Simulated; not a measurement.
# Ta2O5 (Pmmm): band structure with LDA+U

Aim: the band structure of Ta2O5 with LDA+U.

Everything below comes from runs of the program. Logs are shortened: lines on timing, memory, paths and dates and some standing lists are left out, and cuts for length are marked.

**1. The crystal as given**

It takes space group Pmmm (No. 47, orthorhombic). The conventional cell has a = 3.677 Å, b = 3.897 Å, c = 6.217 Å, α = 90.00°, β = 90.00°, γ = 90.00°. Ta (site symmetry mmm) is surrounded by 6 O at 1.84 to 1.98 Å. Around Ta (site symmetry mmm) lie 6 O at 1.95 to 2.16 Å. Around O (site symmetry mmm) lie 2 Ta at 1.95 Å. Around O (site symmetry mmm) lie 2 Ta at 1.84 Å. Around O (site symmetry mmm) lie 2 Ta at 1.95 Å. O (site symmetry mm2) has 3 Ta at 1.98 to 2.16 Å and 1 O at 2.25 Å as nearest neighbours.

**2. Band structure, LDA+U**

input.yaml reads:

```yaml
crystal:
  lattice:
    - [3.677, 0.0, 0.0]
    - [0.0, 3.897, 0.0]
    - [0.0, 0.0, 6.217]
  atoms:
    - { symbol: Ta, position: [0.0, 0.0, 0.0] }
    - { symbol: Ta, position: [0.5, 0.0, 0.5] }
    - { symbol: O, position: [0.0, 0.5, 0.0] }
    - { symbol: O, position: [0.5, 0.0, 0.0] }
    - { symbol: O, position: [0.5, 0.5, 0.5] }
    - { symbol: O, position: [0.0, 0.0, 0.681] }
    - { symbol: O, position: [0.0, 0.0, 0.319] }
hamiltonian:
  xc: lda
  pseudopotentials: { kind: paw }
  hubbard: { sites: [{ species: Ta, l: d, u_eff: 6.2 }] }
kpoints:
  mp_grid: { grid: [7, 7, 5] }
  band_path:
    path:
      - [[0.0, 0.0, 0.0], [0.5, 0.0, 0.0], [0.5, 0.5, 0.0], [0.0, 0.5, 0.0], [0.0, 0.0, 0.0], [0.0, 0.0, 0.5], [0.5, 0.0, 0.5], [0.5, 0.5, 0.5], [0.0, 0.5, 0.5], [0.0, 0.0, 0.5]]
      - [[0.0, 0.5, 0.0], [0.0, 0.5, 0.5]]
      - [[0.5, 0.0, 0.5], [0.5, 0.0, 0.0]]
      - [[0.5, 0.5, 0.0], [0.5, 0.5, 0.5]]
    npoints: 10
scf:
  occupations: { method: fermi_dirac, width: 0.05 }
  n_extra_bands: 17
output:
  forces: true
  stress: true
  eigenvalues: true
  fatbands: true
  write_density: true
  write_potential: true
  elf: true
  volumetric_format: npy
```

Potentials or basis: built-in PAW.

Launch:

```console
> dft run input.yaml --threads 4 --pin off --max-ram 11264MiB --backend cpu --events-out ev --progress --plain --runs-dir out
```

Log:

```text
Warning: RAYON_NUM_THREADS=4 ignored (pool sized by the plan → 4); use --threads N
Ta: projections on atomic orbitals take those of the free atom [Kr 4d10 4f14] 5s2 5p6 5d3 6s2, of charge +0.00 (hamiltonian.pseudopotentials.projection_atoms); the dataset's partial waves leave at most 6.0e-5 of an orbital's norm unspanned inside its sphere
O: projections on atomic orbitals take those of the free atom [He] 2s2 2p4, of charge +0.00 (hamiltonian.pseudopotentials.projection_atoms); the dataset's partial waves leave at most 1.9e-8 of an orbital's norm unspanned inside its sphere
scf.n_extra_bands = 17 over 28 filled bands (N_el = 56.0): the run solves 45 bands
Engine: dft, aarch64-unknown-linux-gnu
Pseudopotentials: kind: paw
Pseudopotential: Ta, paw, valence charge 13, recommended cutoff 420 eV (normal), Ta.paw
Pseudopotential: O, paw, valence charge 6, recommended cutoff 420 eV (normal), O.paw
Functional definition: SPW92
  exchange = slater_x
  correlation = pw_c
Crystal: 7 atoms, lattice volume = 89.085 Å³
Basis set: ecut = 420 eV, 1749 PW (Γ)
Bands: 45, of which v1, the nominal top of the filled ones, is band 28 counted from 1 (27 counted from 0)
Symmetry: 8 space group operations
Space group: Pmmm (ITA 47), of the structure as read, at distance tolerance 4.5e-5 Å
k-points: 48 of 245
Non-local potential: Ta, projectors of the file, l = 0: 3, l = 1: 2, l = 2: 2, l = 3: 1
Non-local potential: O, projectors of the file, l = 0: 2, l = 1: 2, l = 2: 1
PAW form: soft (Blöchl's): semilocal exchange-correlation on the pseudo side does not see the compensation charge
PAW frozen core: Ta, regenerated for the run's functional, and the local potential with it (the file was generated under x = pbe(κ = 0.804, μ = 0.2195149727645171), c = pbe(β = 0.06672455060314922))
PAW frozen core: O, regenerated for the run's functional, and the local potential with it (the file was generated under x = pbe(κ = 0.804, μ = 0.2195149727645171), c = pbe(β = 0.06672455060314922))
PAW one-centre angular grid: Ta, 590 points (default); XC on 64 Gauss nodes
PAW one-centre angular grid: O, 110 points (default); XC on 64 Gauss nodes
Initial density: superposition of atomic densities (chi_scale 0.1, normalization cell, long waves of neutral atoms under a Hubbard term (reshape's long-wave potential 0.03 eV rms, cloud 2.36 Å wide))
Initial wavefunctions: pseudopotential atomic-orbital guess
Functional: x = slater, c = lda
SCF iter   1: F=—  HF=-22136.330516 eV  |F-HF|=—  |Δ(HF+E_count)|=         —  Δρ=9.19e-2  dr2=8.02e0  ethr=3.10e-3  ⟨swp⟩=6.0  Hψ=9213  notcnv=0  defer=74
preconditioner: auto → Resta (q_TF=auto, 2.525 Å⁻¹)  ε∞=3.5  [insulator: Δε(μ)=3.452 eV  Ē_g=15.812 eV  σ=0.050 eV  W_gap=1.00  n_scr=20 (ndim 8)  ℏωp=24.9 eV  f_vac=0.013  D(μ)=0.00/eV (n_scr^D=0)  ε∞_Penn≈3.5]
SCF iter   2: F=—  HF=-22134.653280 eV  |F-HF|=—  |Δ(HF+E_count)|=    1.68e0  Δρ=4.59e-2  dr2=1.02e0  ethr=3.10e-3  ⟨swp⟩=2.5  Hψ=3874  notcnv=0  defer=490
SCF iter   3: F=—  HF=-22134.485186 eV  |F-HF|=—  |Δ(HF+E_count)|=   1.68e-1  Δρ=2.05e-2  dr2=3.00e-1  ethr=1.83e-3  ⟨swp⟩=2.2  Hψ=2799  notcnv=0  defer=467
SCF iter   4: F=—  HF=-22134.437944 eV  |F-HF|=—  |Δ(HF+E_count)|=   4.72e-2  Δρ=6.01e-3  dr2=2.91e-2  ethr=5.36e-4  ⟨swp⟩=2.5  Hψ=3145  notcnv=0  defer=457
SCF iter   5: F=—  HF=-22134.434627 eV  |F-HF|=—  |Δ(HF+E_count)|=   3.32e-3  Δρ=2.83e-3  dr2=5.59e-3  ethr=5.20e-5  ⟨swp⟩=2.4  Hψ=3549  notcnv=0  defer=426
SCF iter   6: F=—  HF=-22134.434021 eV  |F-HF|=—  |Δ(HF+E_count)|=   6.06e-4  Δρ=8.85e-4  dr2=6.23e-4  ethr=9.98e-6  ⟨swp⟩=2.0  Hψ=2332  notcnv=0  defer=423
SCF iter   7: F=—  HF=-22134.434040 eV  |F-HF|=—  |Δ(HF+E_count)|=   1.87e-5  Δρ=4.93e-4  dr2=1.82e-4  ethr=1.11e-6  ⟨swp⟩=2.0  Hψ=2599  notcnv=0  defer=423
SCF iter   8: F=—  HF=-22134.434010 eV  |F-HF|=—  |Δ(HF+E_count)|=   2.92e-5  Δρ=7.33e-5  dr2=4.23e-6  ethr=3.25e-7  ⟨swp⟩=2.0  Hψ=2553  notcnv=0  defer=423
SCF iter   9: F=—  HF=-22134.434013 eV  |F-HF|=—  |Δ(HF+E_count)|=   2.16e-6  Δρ=2.32e-5  dr2=4.28e-7  ethr=7.56e-9  ⟨swp⟩=2.0  Hψ=2687  notcnv=0  defer=423
SCF iter  10: F=—  HF=-22134.434013 eV  |F-HF|=—  |Δ(HF+E_count)|=   2.23e-7  Δρ=2.10e-5  dr2=3.21e-7  ethr=1.79e-10  ⟨swp⟩=16.8  Hψ=15718  notcnv=0
SCF iter  11: F=-22134.434013 eV  HF=-22134.434013 eV  |F-HF|=1.20e-9  |Δ(HF+E_count)|=   6.39e-8  Δρ=2.66e-6  dr2=4.86e-9  ethr=1.79e-10  ⟨swp⟩=7.5  Hψ=11611  notcnv=0
SCF 1 converged in 11 iterations: F = -22134.434013 eV  dr2 = 4.86e-9
NSCF: frozen V_eff on 124 k-points
SCF converged after 11 iterations
Free energy (F): -22134.434013 eV
Harris-Foulkes:  -22134.434013 eV  (|F-HF|=1.20e-9)
Internal energy: -22134.433997 eV  (E = F + TS)
E sigma→0 (E₀):  -22134.434005 eV
Entropy (-TS):   -0.000016 eV (-0.002 meV/atom)
Fermi energy:    9.719493 eV
--- Per-component energies (eV) ---
  E_band       = -487.744994
  E_kinetic    = 1596.395978
  E_local      = -3744.321225  (includes V_loc(G=0)·N_el)
  E_nonlocal   = 287.948191
  E_hartree    = 1327.256689
  E_xc         = -791.816651
  E_vxc        = -868.685716  (∫ρ·V_xc dr)
  E_hubbard    = 11.690100  (on-site DFT+U / exact-exchange correction)
  E_vhub       = 7.069146  (the Hubbard potential's part of the band-sum identity)
  E_paw        = -17034.133072  (= ΣΔE_a)
  E_vpaw       = -420.677435  (= ΣTr[D̂ρ^β])
  E_aug_tail   = 0.012971  (compensation charges beyond the density's cutoff)
  E_ewald      = -3788.469389
  E_core_change = 1.002413  (= ΣΔE_core)
  E_smearing   = -0.000016  (= −TS)
  E_closure    = 0.000000  (closes the sum)
  Σ components = -22134.434013   (vs F -22134.434013, Δ=0.00e0)
--- Forces (eV/Å), atoms counted from 1 ---
  atom   1  Ta     0.00000000     0.00000000     0.00000000
  atom   2  Ta     0.00000000     0.00000000    -0.00000000
  atom   3  O      0.00000000     0.00000000     0.00000000
  atom   4  O     -0.00000000     0.00000000    -0.00000000
  atom   5  O      0.00000000     0.00000000    -0.00000000
  atom   6  O     -0.00000000     0.00000000    -0.88502658
  atom   7  O      0.00000000     0.00000000     0.88502658
  max |Σ_I F_I| component: 1.11e-16 eV/Å
--- Stress (GPa, compression-positive) ---
        0.371865       0.000000       0.000000
        0.000000      -9.790629       0.000000
        0.000000       0.000000      11.307506
  P = ⅓ Tr σ = 0.6296 GPa (6.296 kbar)
--- Band table (eV; the first three rows and the last of 48) ---
  k-point 0: bands = ["-62.1385", "-59.1838", "-28.6644", "-28.3365", "-28.2483", "-26.0204", "-25.9568", "-25.5981", "-10.0446", "-9.1832", "-8.9846", "-7.8405", "-7.2447", "1.9565", "3.0730", "4.9247", "5.1140", "5.2212", "5.9316", "6.2695", "6.2989", "6.7703", "6.9355", "7.2014", "7.5960", "8.3286", "8.3697", "8.6415", "10.1476", "10.5645", "10.9229", "12.2941", "12.2969", "13.5520", "14.1548", "14.8407", "15.8809", "17.0569", "17.6455", "18.2931", "19.3050", "20.0904", "22.6028", "22.7513", "23.7397"]
  k-point 1: bands = ["-62.1391", "-59.1847", "-28.6634", "-28.3365", "-28.2482", "-26.0204", "-25.9579", "-25.5980", "-9.9398", "-9.2212", "-8.9572", "-8.0136", "-7.2324", "2.3399", "3.1270", "4.8629", "5.0973", "5.2583", "5.8974", "6.1391", "6.3707", "6.7654", "6.9366", "7.1352", "7.1555", "8.1412", "8.3639", "8.6396", "10.4206", "10.5693", "10.9785", "12.2856", "12.5293", "13.4314", "14.4630", "14.9547", "15.6535", "16.7683", "17.3060", "18.4704", "19.8351", "20.1254", "22.3523", "22.5671", "23.8836"]
  k-point 2: bands = ["-62.1401", "-59.1860", "-28.6618", "-28.3364", "-28.2479", "-26.0204", "-25.9597", "-25.5979", "-9.6931", "-9.3438", "-8.8830", "-8.3271", "-7.2210", "3.1846", "3.2246", "4.7498", "5.0704", "5.2862", "5.8631", "5.8939", "6.1449", "6.4621", "6.7564", "6.9409", "7.0896", "8.0135", "8.3547", "8.6369", "10.5772", "10.8967", "11.0790", "12.2718", "12.9807", "13.2283", "14.7191", "15.2076", "15.2831", "16.1240", "17.2232", "18.6583", "20.2463", "20.5305", "21.9712", "22.4521", "22.9006"]
  k-point 47: bands = ["-62.1354", "-59.1831", "-28.6442", "-28.4123", "-28.3470", "-26.2201", "-25.9408", "-25.6792", "-8.7877", "-8.4587", "-7.9986", "-7.1746", "-6.0287", "1.7241", "2.1506", "2.2909", "3.3680", "3.8631", "3.9769", "4.1061", "4.7267", "5.0912", "5.4860", "6.0221", "6.1231", "6.8257", "8.3559", "9.2588", "11.3084", "12.4994", "12.7389", "13.3982", "15.0516", "15.4715", "16.4530", "16.6338", "17.7675", "17.9066", "19.7820", "20.0825", "20.6622", "20.9196", "21.6660", "22.0952", "23.4948"]
Occupation matrices written to <dir>
```

It took 12 s on 4 threads of Arm Neoverse V2, shared host; peak memory 0.73 GiB.

What came out:

- Free energy: -22134.4340 eV
- Pressure: 0.6 GPa
- Largest force: 0.885 eV/Å
- Band gap on the k mesh: 0.87 eV, indirect (least direct gap 1.51 eV)
- Band gap along the path: 0.73 eV, indirect (least direct gap 1.51 eV)

Forces on the atoms (eV/Å):
```
Ta   0.000  0.000  0.000
Ta   0.000  0.000  0.000
O    0.000  0.000  0.000
O    0.000  0.000  0.000
O    0.000  0.000  0.000
O    0.000  0.000 -0.885
O    0.000  0.000  0.885
```

Stress tensor (GPa, compression positive):
```
 0.37  0.00  0.00
 0.00 -9.79  0.00
 0.00  0.00 11.31
```

Levels at the corners of the path, in eV from the valence-band top:
```
point  band 24  band 25  band 26  band 27  band 28  band 29  band 30  band 31  band 32  band 33
    Γ    -2.15    -1.75    -1.02    -0.98    -0.71     0.80     1.22     1.58     2.95     2.95
    X    -2.71    -2.32    -1.63    -1.40    -1.23     0.73     1.44     2.57     3.20     4.25
    S    -2.54    -2.47    -1.87    -0.88     0.00     1.53     3.25     3.50     4.15     6.26
    Y    -2.71    -2.27    -1.96    -1.58    -0.84     1.18     3.00     3.84     3.87     5.72
    Γ    -2.15    -1.75    -1.02    -0.98    -0.71     0.80     1.22     1.58     2.95     2.95
    Z    -2.41    -2.27    -1.35    -0.99    -0.71     1.23     1.64     1.75     2.92     3.73
    U    -2.78    -2.64    -1.54    -1.24    -1.23     0.79     1.89     1.92     2.99     4.60
    R    -3.60    -3.06    -2.77    -0.95     0.00     1.98     3.06     3.52     4.21     5.87
    T    -2.78    -2.29    -2.02    -1.96    -1.38     1.93     3.75     3.77     3.87     5.71
    Z    -2.41    -2.27    -1.35    -0.99    -0.71     1.23     1.64     1.75     2.92     3.73
    Y    -2.71    -2.27    -1.96    -1.58    -0.84     1.18     3.00     3.84     3.87     5.72
    T    -2.78    -2.29    -2.02    -1.96    -1.38     1.93     3.75     3.77     3.87     5.71
    U    -2.78    -2.64    -1.54    -1.24    -1.23     0.79     1.89     1.92     2.99     4.60
    X    -2.71    -2.32    -1.63    -1.40    -1.23     0.73     1.44     2.57     3.20     4.25
    S    -2.54    -2.47    -1.87    -0.88     0.00     1.53     3.25     3.50     4.15     6.26
    R    -3.60    -3.06    -2.77    -0.95     0.00     1.98     3.06     3.52     4.21     5.87
```

Eigenvalues of the final occupation matrices:
| site | spin | trace | eigenvalues |
| --- | --- | --- | --- |
| site 1 | 1 | 1.38 | 0.20 0.23 0.26 0.33 0.36 |
| site 2 | 1 | 1.25 | 0.11 0.23 0.25 0.31 0.34 |

Caveat: the k mesh misses the band edges, so the gap on the mesh is wider than the one along the path; the pressure holds a Pulay correction of +0.9 GPa for the finite cutoff; spin-orbit coupling is left out, which moves the levels of the heavy elements; the PAW data sets come from PBE, with cores solved anew for the run's functional, which leaves a small shift of forces and pressure.
